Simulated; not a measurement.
# InH2O radical: single points off equilibrium

How do the functionals fare away from a minimum? The structure is a structure displaced at random from a GFN2-xTB minimum.

The runs use an electronic-structure code, Gaussian basis; single points in def2-TZVPP.

Correlated methods freeze the cores. Filled d shells of the heavier atoms are correlated. Core potentials replace the inner electrons past krypton, and spin-orbit coupling is left out. Orbitals are unrestricted.

**1. Where the work starts**

4 atoms, charge 0, spin multiplicity 2.

Atoms are counted from 1 here; the program's logs count them from 0.

Bond lengths: O1–In2 1.918 Å, O1–H3 0.914 Å, In2–H4 2.198 Å. Angles: In2–O1–H3 146.3°, O1–In2–H4 115.9°.

As a file:

| atom | x (Å) | y (Å) | z (Å) |
| --- | --- | --- | --- |
| O1 | -0.0699 | -1.0325 | 0.2699 |
| In2 | 0.7581 | 0.6704 | -0.0355 |
| H3 | 0.0109 | -1.8603 | 0.6489 |
| H4 | -0.4169 | 2.1155 | -1.2025 |

**2. CCSD(T)/def2-TZVPP**

File run/in.yaml:

```yaml
crystal:
  periodic: [false, false, false]
  atoms:
    - {symbol: O, position_ang: [-0.069900, -1.032500, 0.269900]}
    - {symbol: In, position_ang: [0.758100, 0.670400, -0.035500]}
    - {symbol: H, position_ang: [0.010900, -1.860300, 0.648900]}
    - {symbol: H, position_ang: [-0.416900, 2.115500, -1.202500]}
basis:
  gaussian: {orbitals: def2-TZVPP}
magnetization: {spin_polarized: true, initial_magnetization: 1}
correlation: {method: ccsd_t}
scf: {omitted_lower_state_checks: [cluster_reference]}
output: {forces: true}
```

No record of the launch command was kept for these runs.

The program printed:

```text
Functional definition: HF
  name "HF"
  cite "Fock, Z. Phys. 61, 126 (1930) doi:10.1007/BF01340294"
  parent pbe
  exchange = exact_x
  correlation = 0
these checks for a lower state are left out or cut short: cluster_reference
841 factors; integrals over basis functions are off by at most 7.6e-4 eV
mean field evaluation 1: about -7213.5430 eV, gradient 3.1e1 eV
mean field evaluation 2: about -7213.5473 eV, gradient 3.1e1 eV
mean field evaluation 4: about -7217.3129 eV, gradient 2.3e0 eV
mean field evaluation 8: about -7217.4522 eV, gradient 1.9e-1 eV
mean field evaluation 16: about -7214.2459 eV, gradient 3.3e0 eV
mean field -7217.45372410 eV, -265.2365321948 hartree, gradient 2.6e-6 eV, S^2 0.847152; 1 other end points of the search recorded, 0 dependent functions left out
5 core orbitals not correlated: weight in the atoms' cores, before any rotation towards them, 1.000 or more for the frozen orbitals, at most 0.000 for the correlated occupied ones
reference -7217.45372410 eV, -265.2365321948 hartree; 11, 10 occupied and 93, 94 virtual orbitals, 841 factors
second order -13.89660108 eV of doubles, -0.00000000 eV of singles
cycle   1  -13.51191145 eV  change    3.8e-1 eV  update   1.1e-1
cycle   2  -13.88967974 eV  change   -3.8e-1 eV  update   4.3e-2
cycle   3  -14.02394898 eV  change   -1.3e-1 eV  update   3.0e-2
cycle   4  -14.02973201 eV  change   -5.8e-3 eV  update   1.2e-2
cycle   5  -14.02800570 eV  change    1.7e-3 eV  update   5.4e-3
cycle   6  -14.03181374 eV  change   -3.8e-3 eV  update   2.0e-3
cycle   7  -14.03301600 eV  change   -1.2e-3 eV  update   1.1e-3
cycle   8  -14.03304137 eV  change   -2.5e-5 eV  update   5.9e-4
cycle   9  -14.03341467 eV  change   -3.7e-4 eV  update   3.2e-4
cycle  10  -14.03340430 eV  change    1.0e-5 eV  update   1.3e-4
cycle  11  -14.03344861 eV  change   -4.4e-5 eV  update   5.9e-5
cycle  12  -14.03347469 eV  change   -2.6e-5 eV  update   2.6e-5
cycle  13  -14.03347121 eV  change    3.5e-6 eV  update   1.0e-5
cycle  14  -14.03347753 eV  change   -6.3e-6 eV  update   5.5e-6
cycle  15  -14.03348004 eV  change   -2.5e-6 eV  update   2.4e-6
cycle  16  -14.03348011 eV  change   -6.9e-8 eV  update   1.2e-6
cycle  17  -14.03348058 eV  change   -4.8e-7 eV  update   6.1e-7
perturbative correction -0.45359335 eV, -0.0166692481 hartree
the calculation of the forces begins
Total energy: -7231.94079803 eV, -265.7689223421 hartree
Atom 0 at    -0.069900    -1.032500     0.269900 Å, force    -1.213670     1.084239    -1.026378 eV/Å
Atom 1 at     0.758100     0.670400    -0.035500 Å, force     0.087777     1.981120    -0.779441 eV/Å
Atom 2 at     0.010900    -1.860300     0.648900 Å, force     0.483203    -2.177135     1.126756 eV/Å
Atom 3 at    -0.416900     2.115500    -1.202500 Å, force     0.642690    -0.888223     0.679063 eV/Å
Dipole moment:     0.306887    -0.060601     0.172355 e Å
Checks for a lower state left out: cluster_reference
```

Wall time 66 s (4 threads, shared host); peak memory 1.7 GiB.

**3. PBE0-D4/def2-TZVPP**

run/in.yaml, as its differences from that of step 2:

```diff
@@ -10,4 +10,3 @@
 magnetization: {spin_polarized: true, initial_magnetization: 1}
-correlation: {method: ccsd_t}
-scf: {omitted_lower_state_checks: [cluster_reference]}
-output: {forces: true}
+hamiltonian: {xc: pbe0, dispersion: d4}
+output: {forces: true, orbitals: {seedname: orbitals}}
```

The log in run was not kept; the run's report gives a total energy of -7251.012301 eV.

It took 1.1 s on 4 threads, shared host; peak memory 0.21 GiB.

**4. wB97M-V/def2-TZVPP**

run/in.yaml, as its differences from that of step 3:

```diff
@@ -10,3 +10,3 @@
 magnetization: {spin_polarized: true, initial_magnetization: 1}
-hamiltonian: {xc: pbe0, dispersion: d4}
-output: {forces: true, orbitals: {seedname: orbitals}}
+hamiltonian: {xc: {name: wB97M-V}}
+output: {forces: true}
```

The log in run was not kept; the run's report gives a total energy of -7250.932638 eV.

Run time: 3 s. Hardware: 4 threads, shared host; peak memory 0.34 GiB.

**5. r2SCAN-D4/def2-TZVPP**

run/in.yaml, as its differences from that of step 4:

```diff
@@ -10,3 +10,3 @@
 magnetization: {spin_polarized: true, initial_magnetization: 1}
-hamiltonian: {xc: {name: wB97M-V}}
+hamiltonian: {xc: r2scan, dispersion: d4}
 output: {forces: true}
```

The program printed:

```text
Functional definition: r2SCAN
  name "r2SCAN"
  cite "Furness, Kaplan, Ning, Perdew & Sun, J. Phys. Chem. Lett. 11, 8208 (2020) doi:10.1021/acs.jpclett.0c02405"
  cite "Furness, Kaplan, Ning, Perdew & Sun, J. Phys. Chem. Lett. 11, 9248 (2020) doi:10.1021/acs.jpclett.0c03077"
  parent r2scan
  parameter k0 = 0.174
  parameter k1 = 0.065
  parameter a1 = 4.9479
  exchange = r2scan_x(k0 = k0, k1 = k1, a1 = a1)
  correlation = r2scan_c
657 factors; their error is unknown
mean field evaluation 1: about -7245.8383 eV, gradient 4.9e1 eV
mean field evaluation 2: about -7114.1597 eV, gradient 1.4e2 eV
mean field evaluation 4: about -7253.3952 eV, gradient 1.1e1 eV
mean field evaluation 8: about -7254.2071 eV, gradient 9.0e-2 eV
mean field evaluation 16: about -7254.2054 eV, gradient 8.4e-4 eV
mean field -7254.20538331 eV, -266.5871307598 hartree, gradient 6.1e-5 eV, S^2 0.779033; 0 other end points of the search recorded, 0 dependent functions left out
the calculation of the forces begins
reference -7254.20540414 eV, -266.5871315250 hartree; 16, 15 occupied and 93, 94 virtual orbitals, 657 factors
Total energy: -7254.21846293 eV, -266.5876114269 hartree
Atom 0 at    -0.069900    -1.032500     0.269900 Å, force    -1.230995     1.075092    -1.031009 eV/Å
Atom 1 at     0.758100     0.670400    -0.035500 Å, force     0.223479     1.976452    -0.711791 eV/Å
Atom 2 at     0.010900    -1.860300     0.648900 Å, force     0.459678    -2.269165     1.153446 eV/Å
Atom 3 at    -0.416900     2.115500    -1.202500 Å, force     0.547838    -0.782379     0.589353 eV/Å
Dipole moment:     0.283630    -0.095948     0.175771 e Å
```

Wall time 1.6 s (4 threads, shared host); peak memory 0.19 GiB.

**6. PBE-D4/def2-TZVPP**

run/in.yaml, as its differences from that of step 5:

```diff
@@ -10,3 +10,3 @@
 magnetization: {spin_polarized: true, initial_magnetization: 1}
-hamiltonian: {xc: r2scan, dispersion: d4}
+hamiltonian: {xc: pbe, dispersion: d4}
 output: {forces: true}
```

The log in run was not kept; the run's report gives a total energy of -7251.198239 eV.

It took 0.9 s on 4 threads, shared host; peak memory 0.15 GiB.

**7. LC-wPBE/def2-TZVPP**

run/in.yaml, as its differences from that of step 6:

```diff
@@ -10,3 +10,3 @@
 magnetization: {spin_polarized: true, initial_magnetization: 1}
-hamiltonian: {xc: pbe, dispersion: d4}
+hamiltonian: {xc: {name: LC-wPBE}}
 output: {forces: true}
```

The log in run was not kept; the run's report gives a total energy of -7252.659379 eV.

It took 1.2 s on 4 threads, shared host; peak memory 0.2 GiB.

**8. SPW92/def2-TZVPP**

run/in.yaml, as its differences from that of step 7:

```diff
@@ -10,3 +10,3 @@
 magnetization: {spin_polarized: true, initial_magnetization: 1}
-hamiltonian: {xc: {name: LC-wPBE}}
+hamiltonian: {xc: lda}
 output: {forces: true}
```

The program printed:

```text
Functional definition: SPW92
  name "SPW92"
  cite "Dirac, Proc. Camb. Phil. Soc. 26, 376 (1930) doi:10.1017/S0305004100016108"
  cite "Slater, Phys. Rev. 81, 385 (1951) doi:10.1103/PhysRev.81.385"
  cite "Perdew & Wang, Phys. Rev. B 45, 13244 (1992) doi:10.1103/PhysRevB.45.13244"
  exchange = slater_x
  correlation = pw_c
657 factors; their error is unknown
mean field evaluation 1: about -7220.0020 eV, gradient 5.3e1 eV
mean field evaluation 2: about -7063.3929 eV, gradient 1.5e2 eV
mean field evaluation 4: about -7227.7640 eV, gradient 1.6e1 eV
mean field evaluation 8: about -7229.5117 eV, gradient 1.8e-1 eV
mean field evaluation 16: about -7229.5080 eV, gradient 2.0e-3 eV
mean field -7229.50796321 eV, -265.6795173116 hartree, gradient 8.0e-6 eV, S^2 0.755938; 0 other end points of the search recorded, 0 dependent functions left out
the calculation of the forces begins
reference -7229.50800953 eV, -265.6795190135 hartree; 16, 15 occupied and 93, 94 virtual orbitals, 657 factors
Total energy: -7229.50800953 eV, -265.6795190135 hartree
Atom 0 at    -0.069900    -1.032500     0.269900 Å, force    -1.159725     1.937180    -1.351599 eV/Å
Atom 1 at     0.758100     0.670400    -0.035500 Å, force     0.052437     1.731556    -0.693025 eV/Å
Atom 2 at     0.010900    -1.860300     0.648900 Å, force     0.524696    -2.846726     1.422034 eV/Å
Atom 3 at    -0.416900     2.115500    -1.202500 Å, force     0.582592    -0.822010     0.622590 eV/Å
Dipole moment:     0.266993    -0.097725     0.168452 e Å
```

Wall time 0.65 s (4 threads, shared host); peak memory 0.14 GiB.

**9. Side by side**

| method | RMS force component (eV/Å) | RMS error against CCSD(T) (eV/Å) | angle to CCSD(T) forces (°) | dipole (D) |
| --- | --- | --- | --- | --- |
| CCSD(T) | 1.160 | reference | reference | 1.72 |
| PBE0-D4 | 1.128 | 0.041 | 1.3 | 1.75 |
| wB97M-V | 1.165 | 0.037 | 1.8 | 1.81 |
| r2SCAN-D4 | 1.160 | 0.072 | 3.5 | 1.67 |
| PBE-D4 | 1.331 | 0.239 | 7.7 | 1.70 |
| LC-wPBE | 1.161 | 0.142 | 7.0 | 1.89 |
| SPW92 | 1.360 | 0.348 | 13.0 | 1.59 |

Energy less the free neutral atoms in their ground states at the same level (atoms from separate runs):

Differences are taken before rounding.

| method | rung | energy less atoms (eV) | from CCSD(T) (eV) |
| --- | --- | --- | --- |
| SPW92 | LDA | -11.174 | -2.187 |
| PBE-D4 | GGA | -9.534 | -0.547 |
| r2SCAN-D4 | meta-GGA | -9.461 | -0.473 |
| PBE0-D4 | hybrid | -9.120 | -0.132 |
| LC-wPBE | range-separated hybrid | -9.218 | -0.231 |
| wB97M-V | range-separated hybrid | -9.269 | -0.281 |
| Hartree-Fock | wavefunction | -5.749 | +3.239 |
| MP2 | wavefunction | -9.030 | -0.043 |
| CCSD | wavefunction | -8.781 | +0.206 |
| CCSD(T) | wavefunction | -8.987 | 0 |

What each level took, beside its miss in the forces (shared host):

| method | time | RMS force error (eV/Å) |
| --- | --- | --- |
| CCSD(T) | 66 s | 0 |
| PBE0-D4 | 1.1 s | 0.041 |
| wB97M-V | 3 s | 0.037 |
| r2SCAN-D4 | 1.6 s | 0.072 |
| PBE-D4 | 0.9 s | 0.239 |
| LC-wPBE | 1.2 s | 0.142 |
| SPW92 | 0.65 s | 0.348 |

**10. Results**

```
                                  quantity                                                                                         value
energy less free atoms, CCSD(T)/def2-TZVPP                                                                                     -8.987 eV
                       RMS force component                                                          1.128 to 1.360 eV/Å over the methods
                           RMS force error  PBE0-D4 0.041, wB97M-V 0.037, r2SCAN-D4 0.072, PBE-D4 0.239, LC-wPBE 0.142, SPW92 0.348 eV/Å
                    HOMO and LUMO, PBE0-D4                                                                            -6.11 and -3.03 eV
                             T1 diagnostic                                                                                         0.024
```

In words: Against CCSD(T) the functionals' energies less atoms differ by -2.187 to -0.132 eV, PBE-D4 by -0.547 eV. A larger basis would deepen the CCSD(T) value, while the functionals are nearly converged already, so the order here is not reliable. For forces wB97M-V does best and SPW92 worst. Frozen-core CCSD(T) forces in triple zeta carry basis errors of their own, and this is one geometry, so small gaps rank nothing.
